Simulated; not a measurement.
# Ta3Ru (Fm-3m): a series of runs

One crystal, Ta3Ru, is run at these levels: PBEsol; tasks: phonons, elastic constants.

All numbers are computed with an electronic-structure code; they aren't measurements. Logs are shortened: lines on timing, memory, paths and dates and some standing lists are left out, and cuts for length are marked.

## 1. The crystal as given

It takes space group Fm-3m (No. 225, cubic). Conventional cell: a = 6.437 Å, b = 6.437 Å, c = 6.437 Å, α = 90.00°, β = 90.00°, γ = 90.00°. Ta (site symmetry m-3m) is surrounded by 8 Ta at 2.79 Å. Ta (site symmetry -43m) has 4 Ta at 2.79 Å and 4 Ru at 2.79 Å as nearest neighbours. Ru (site symmetry m-3m) has 8 Ta at 2.79 Å as nearest neighbours.

The cell comes from a database or a generator and needn't be the stable form of this composition.

## 2. Phonons, PBEsol

input.yaml reads:

```yaml
crystal:
  lattice:
    - [0.0, 3.21828661, 3.21828661]
    - [3.21828661, 0.0, 3.21828661]
    - [3.21828661, 3.21828661, 0.0]
  atoms:
    - { symbol: Ta, position: [0.5, 0.5, 0.5] }
    - { symbol: Ta, position: [0.75, 0.75, 0.75] }
    - { symbol: Ta, position: [0.25, 0.25, 0.25] }
    - { symbol: Ru, position: [0.0, 0.0, 0.0] }
hamiltonian:
  xc: pbesol
  pseudopotentials: { kind: paw }
kpoints:
  mp_grid: { grid: [6, 6, 6] }
scf:
  occupations: { method: fermi_dirac, width: 0.05 }
phonons:
  method: dfpt
```

Potentials or basis: built-in PAW.

Command:

```console
$ dft run input.yaml --threads 2 --pin off --max-ram 5632MiB --backend cpu --events-out ev --progress --plain --runs-dir out
```

What it wrote:

```text
Warning: RAYON_NUM_THREADS=2 ignored (pool sized by the plan → 2); use --threads N
zone centre: on kpoints.mp_grid the ground state, and the responses unless they are solved on pairs of k-points, stand on 30 of the mesh's 216 k-points, reduced under 8 symmetry operations, with k and −k counted as one. Each operation leaves every solved displacement unchanged or reverses it
Engine: dft, x86_64-unknown-linux-gnu
Pseudopotentials: kind: paw
Pseudopotential: Ta, paw, valence charge 13, recommended cutoff 420 eV (normal), Ta.paw
Pseudopotential: Ru, paw, valence charge 16, recommended cutoff 420 eV (normal), Ru.paw
Functional definition: PBEsol
  exchange = pbesol_x
  correlation = pbesol_c
Crystal: 4 atoms, lattice volume = 66.666 Å³
Basis set: ecut = 420 eV, 1291 PW (Γ), exchange–correlation on 64×64×64 points (8 copies of the dense FFT grid, shifted against one another)
Bands: 33, of which v1, the nominal top of the filled ones, is band 28 counted from 1 (27 counted from 0)
Symmetry: 48 space group operations
k-points: 30 of 216 (irreducible under 8 space group operations, time reversal used)
Non-local potential: Ta, projectors of the file, l = 0: 3, l = 1: 2, l = 2: 2, l = 3: 1
Non-local potential: Ru, projectors of the file, l = 0: 3, l = 1: 2, l = 2: 2, l = 3: 1
PAW form: soft (Blöchl's): semilocal exchange-correlation on the pseudo side does not see the compensation charge
PAW frozen core: Ta, regenerated for the run's functional, and the local potential with it (the file was generated under x = pbe(κ = 0.804, μ = 0.2195149727645171), c = pbe(β = 0.06672455060314922))
PAW frozen core: Ru, regenerated for the run's functional, and the local potential with it (the file was generated under x = pbe(κ = 0.804, μ = 0.2195149727645171), c = pbe(β = 0.06672455060314922))
PAW one-centre angular grid: Ta, 590 points (default); XC on 64 Gauss nodes
PAW one-centre angular grid: Ru, 590 points (default); XC on 64 Gauss nodes
Initial density: superposition of atomic densities (neutral atoms: chi_scale 0, normalization atom), corrected by the library's trained network
Initial wavefunctions: pseudopotential atomic-orbital guess
Functional: x = pbesol(κ = 0.804, μ = 0.12345679012345678), c = pbesol(β = 0.046)
SCF iter   1: F=—  HF=-35236.868361 eV  |F-HF|=—  |Δ(HF+E_count)|=         —  Δρ=1.07e-2  dr2=1.27e-1  ethr=1.77e-3  ⟨swp⟩=4.5  Hψ=3433  notcnv=0
preconditioner: auto → Kerker (q_TF=auto, 2.642 Å⁻¹)  [metal: Δε(μ)=0.042 eV  Ē_g=4.471 eV  σ=0.050 eV  W_gap=0.20  n_scr=14 (ndim 8)  ℏωp=21.8 eV  f_vac=0.000  D(μ)=2.32/eV (n_scr^D=14)]
SCF iter   2: F=—  HF=-35236.858129 eV  |F-HF|=—  |Δ(HF+E_count)|=   1.02e-2  Δρ=4.66e-3  dr2=2.50e-2  ethr=2.30e-4  ⟨swp⟩=2.0  Hψ=1347  notcnv=0  defer=4
SCF iter   3: F=—  HF=-35236.855437 eV  |F-HF|=—  |Δ(HF+E_count)|=   2.69e-3  Δρ=6.22e-4  dr2=2.58e-4  ethr=4.54e-5  ⟨swp⟩=2.0  Hψ=1179  notcnv=0  defer=4
SCF iter   4: F=—  HF=-35236.855404 eV  |F-HF|=—  |Δ(HF+E_count)|=   3.26e-5  Δρ=7.71e-5  dr2=1.99e-6  ethr=4.69e-7  ⟨swp⟩=2.0  Hψ=1722  notcnv=0  defer=4
SCF iter   5: F=—  HF=-35236.855403 eV  |F-HF|=—  |Δ(HF+E_count)|=   1.19e-6  Δρ=3.14e-5  dr2=7.94e-7  ethr=3.63e-9  ⟨swp⟩=2.0  Hψ=1816  notcnv=0  defer=4
SCF iter   6: F=—  HF=-35236.855403 eV  |F-HF|=—  |Δ(HF+E_count)|=   5.03e-8  Δρ=2.94e-6  dr2=3.78e-9  ethr=1.44e-9  ⟨swp⟩=1.5  Hψ=1022  notcnv=0  defer=4
SCF iter   7: F=—  HF=-35236.855403 eV  |F-HF|=—  |Δ(HF+E_count)|=  4.00e-10  Δρ=6.78e-7  dr2=1.60e-10  ethr=6.88e-12  ⟨swp⟩=2.1  Hψ=1739  notcnv=0  defer=4
SCF iter   8: F=—  HF=-35236.855403 eV  |F-HF|=—  |Δ(HF+E_count)|=  4.37e-11  Δρ=1.59e-7  dr2=1.30e-11  ethr=1.00e-12  ⟨swp⟩=6.6  Hψ=4671  notcnv=0
SCF iter   9: F=-35236.855403 eV  HF=-35236.855403 eV  |F-HF|=7.28e-12  |Δ(HF+E_count)|=  7.28e-12  Δρ=1.33e-8  dr2=8.27e-14  ethr=1.00e-12  ⟨swp⟩=5.0  Hψ=3874  notcnv=0
SCF 1 converged in 9 iterations: F = -35236.855403 eV  dr2 = 8.27e-14
DFPT response loops at Γ: preconditioner auto → Kerker (q_TF=auto, 2.642 Å⁻¹) (partly filled bands, converged f_vac=0.000); β = 1.00, the filter's whole step (`scf.mixing.beta` (0.50) is not read by the response loops under this deck's `scf.mixing.preconditioner`; to damp them name `kerker` or `kerker_dos`, under which they read `scf.mixing.beta`, and type it under 1.00, their step now; both keys bind the ground state too); Broyden in place of MSR1
SCF converged after 9 iterations
Free energy (F): -35236.855403 eV
Harris-Foulkes:  -35236.855403 eV  (|F-HF|=7.28e-12)
Internal energy: -35236.837196 eV  (E = F + TS)
E sigma→0 (E₀):  -35236.846300 eV
Entropy (-TS):   -0.018206 eV (-4.552 meV/atom)
Fermi energy:    19.968372 eV
--- Per-component energies (eV) ---
  E_band       = -377.012679
  E_kinetic    = 1612.334483
  E_local      = -3041.090709  (includes V_loc(G=0)·N_el)
  E_nonlocal   = 397.399353
  E_hartree    = 1036.512062
  E_xc         = -840.776337
  E_vxc        = -850.564853  (∫ρ·V_xc dr)
  E_paw        = -28217.226329  (= ΣΔE_a)
  E_vpaw       = -568.115327  (= ΣTr[D̂ρ^β])
  E_aug_tail   = 0.000251  (compensation charges beyond the density's cutoff)
  E_ewald      = -6184.884206
  E_core_change = 0.894235  (= ΣΔE_core)
  E_smearing   = -0.018206  (= −TS)
  E_closure    = 0.000000  (closes the sum)
  Σ components = -35236.855403   (vs F -35236.855403, Δ=0.00e0)
--- Band table (eV; the first three rows and the last of 30) ---
  k-point 0: bands = ["-52.7230", "-47.5031", "-47.4572", "-46.7938", "-22.7331", "-22.7331", "-22.7331", "-14.1436", "-14.1436", "-14.1436", "-14.1069", "-14.1069", "-14.1069", "-13.2408", "-13.2408", "-13.2408", "11.7725", "15.1736", "15.1736", "17.2615", "17.2615", "17.2615", "18.1327", "18.1327", "18.1327", "19.8072", "19.8072", "19.8072", "20.9453", "20.9453", "24.5341", "24.5341", "24.9867"]
  k-point 1: bands = ["-52.7229", "-47.4986", "-47.4594", "-46.7965", "-22.7336", "-22.7336", "-22.7329", "-14.2317", "-14.1949", "-14.1949", "-14.0647", "-14.0647", "-13.9927", "-13.2701", "-13.2301", "-13.2301", "12.2381", "15.4688", "15.4688", "16.7468", "17.1691", "17.1691", "17.9961", "18.1726", "18.1726", "19.5824", "19.5824", "20.0969", "21.0382", "21.0382", "23.2170", "24.1746", "24.1746"]
  k-point 2: bands = ["-52.7227", "-47.4879", "-47.4657", "-46.8021", "-22.7345", "-22.7345", "-22.7323", "-14.2470", "-14.2470", "-14.2320", "-14.0306", "-14.0306", "-13.9795", "-13.2885", "-13.2086", "-13.2086", "13.4756", "16.2434", "16.2434", "16.4071", "16.9772", "17.1190", "17.1190", "18.0624", "18.0624", "18.9234", "18.9234", "19.7047", "21.4028", "21.4028", "21.8214", "23.1025", "23.1025"]
  k-point 29: bands = ["-52.7224", "-47.4769", "-47.4712", "-46.8088", "-22.7374", "-22.7355", "-22.7310", "-14.4395", "-14.3143", "-14.1702", "-14.0707", "-13.8898", "-13.8745", "-13.3355", "-13.2023", "-13.1590", "15.0560", "15.2157", "15.6205", "15.9603", "17.2465", "17.4511", "17.4991", "18.5556", "18.7544", "19.1795", "19.5114", "20.0375", "20.4649", "20.7676", "21.8577", "21.9492", "23.7161"]
--- Phonons (Γ-DFPT): 3 representative perturbations + reference, on 30 of 216 k-points (Σ response iterations 9) ---
  k mesh reduced under 8 symmetry operations, with k and −k counted as one. Each operation leaves every solved displacement unchanged or reverses it
  ASR residual: 4.132e-5 → 0.000e0 eV/Å²; symmetrization residual: 2.406e-5 eV/Å²
  ASR residual per site (eV/Å²): 1.30e-5 1.25e-6 1.25e-6 4.13e-5
  Γ frequencies (cm⁻¹): 0.00 0.00 0.00 158.60 158.60 158.60 182.47 182.47 182.47 184.15 184.15 184.15
  non-analytic LO–TO correction: not included (Born effective charges unavailable; polar crystals: no LO–TO splitting at Γ)
```

It took 14 s on 2 threads of Intel Xeon Platinum 8375C at 2.90GHz (Ice Lake), shared host; peak memory 0.61 GiB.

What came out:

```
Free energy                   : -35236.8554 eV
Band gap on the k mesh        : none (metal or under the smearing width)
Highest phonon frequency at Γ : 184 cm⁻¹
```

Phonon frequencies in cm⁻¹ (negative: imaginary):
```tsv
q point	frequencies
(0.000, 0.000, 0.000)	0 0 0 159 159 159 182 182 182 184 184 184
```

Caveat: the PAW data sets come from PBE, with cores solved anew for the run's functional, which leaves a small shift of forces and pressure. The run has no spin-orbit coupling, so splittings on Ta are missing.

## 3. Elastic constants, PBEsol

input.yaml, as its differences from that of step 2:

```diff
@@ -17,3 +17,7 @@
   occupations: { method: fermi_dirac, width: 0.05 }
-phonons:
-  method: dfpt
+output:
+  forces: true
+  stress: true
+elastic:
+  mode: clamped_ion
+  stencil: two_point
```

Potentials or basis: built-in PAW.

Command:

```console
$ dft run input.yaml --threads 2 --pin off --max-ram 5632MiB --backend cpu --events-out ev --progress --plain --runs-dir out
```

It took 11 s on 2 threads of Intel Xeon Platinum 8375C at 2.90GHz (Ice Lake), shared host; peak memory 0.46 GiB.

Results (log left out):

| Quantity | Value |
| --- | --- |
| Free energy | -35236.8554 eV |
| Pressure | -5.0 GPa |
| Band gap on the k mesh | none (metal or under the smearing width) |
| Clamped-ion elastic constants C11, C12, C44 | 357, 154, 83 GPa |
| Voigt bulk modulus | 221 GPa |

Levels at points of the mesh, in eV from the Fermi level:
```tsv
k point	band 25	band 26	band 27	band 28	band 29	band 30	band 31	band 32
(0.00, 0.00, 0.00)	-1.84	-0.16	-0.16	-0.16	0.98	0.98	4.57	4.57
(0.00, 0.00, -0.50)	-2.26	-1.88	-1.45	-1.45	1.68	1.68	2.65	2.65
(0.00, -0.50, -0.50)	-0.22	-0.22	0.40	0.80	0.80	0.83	1.52	1.52
```

Elastic tensor in Voigt notation (GPa, ions clamped, in the Cartesian axes of the cell as first typed):
```
357 154 154   0   0   0
154 357 154   0   0   0
154 154 357   0   0   0
  0   0   0  83   0   0
  0   0   0   0  83   0
  0   0   0   0   0  83
```

Caveat: the cell is more than 3 GPa from zero pressure, which shifts response properties; elastic constants of metals need much finer meshes, so these are rough; the PAW data sets come from PBE, with cores solved anew for the run's functional, which leaves a small shift of forces and pressure.
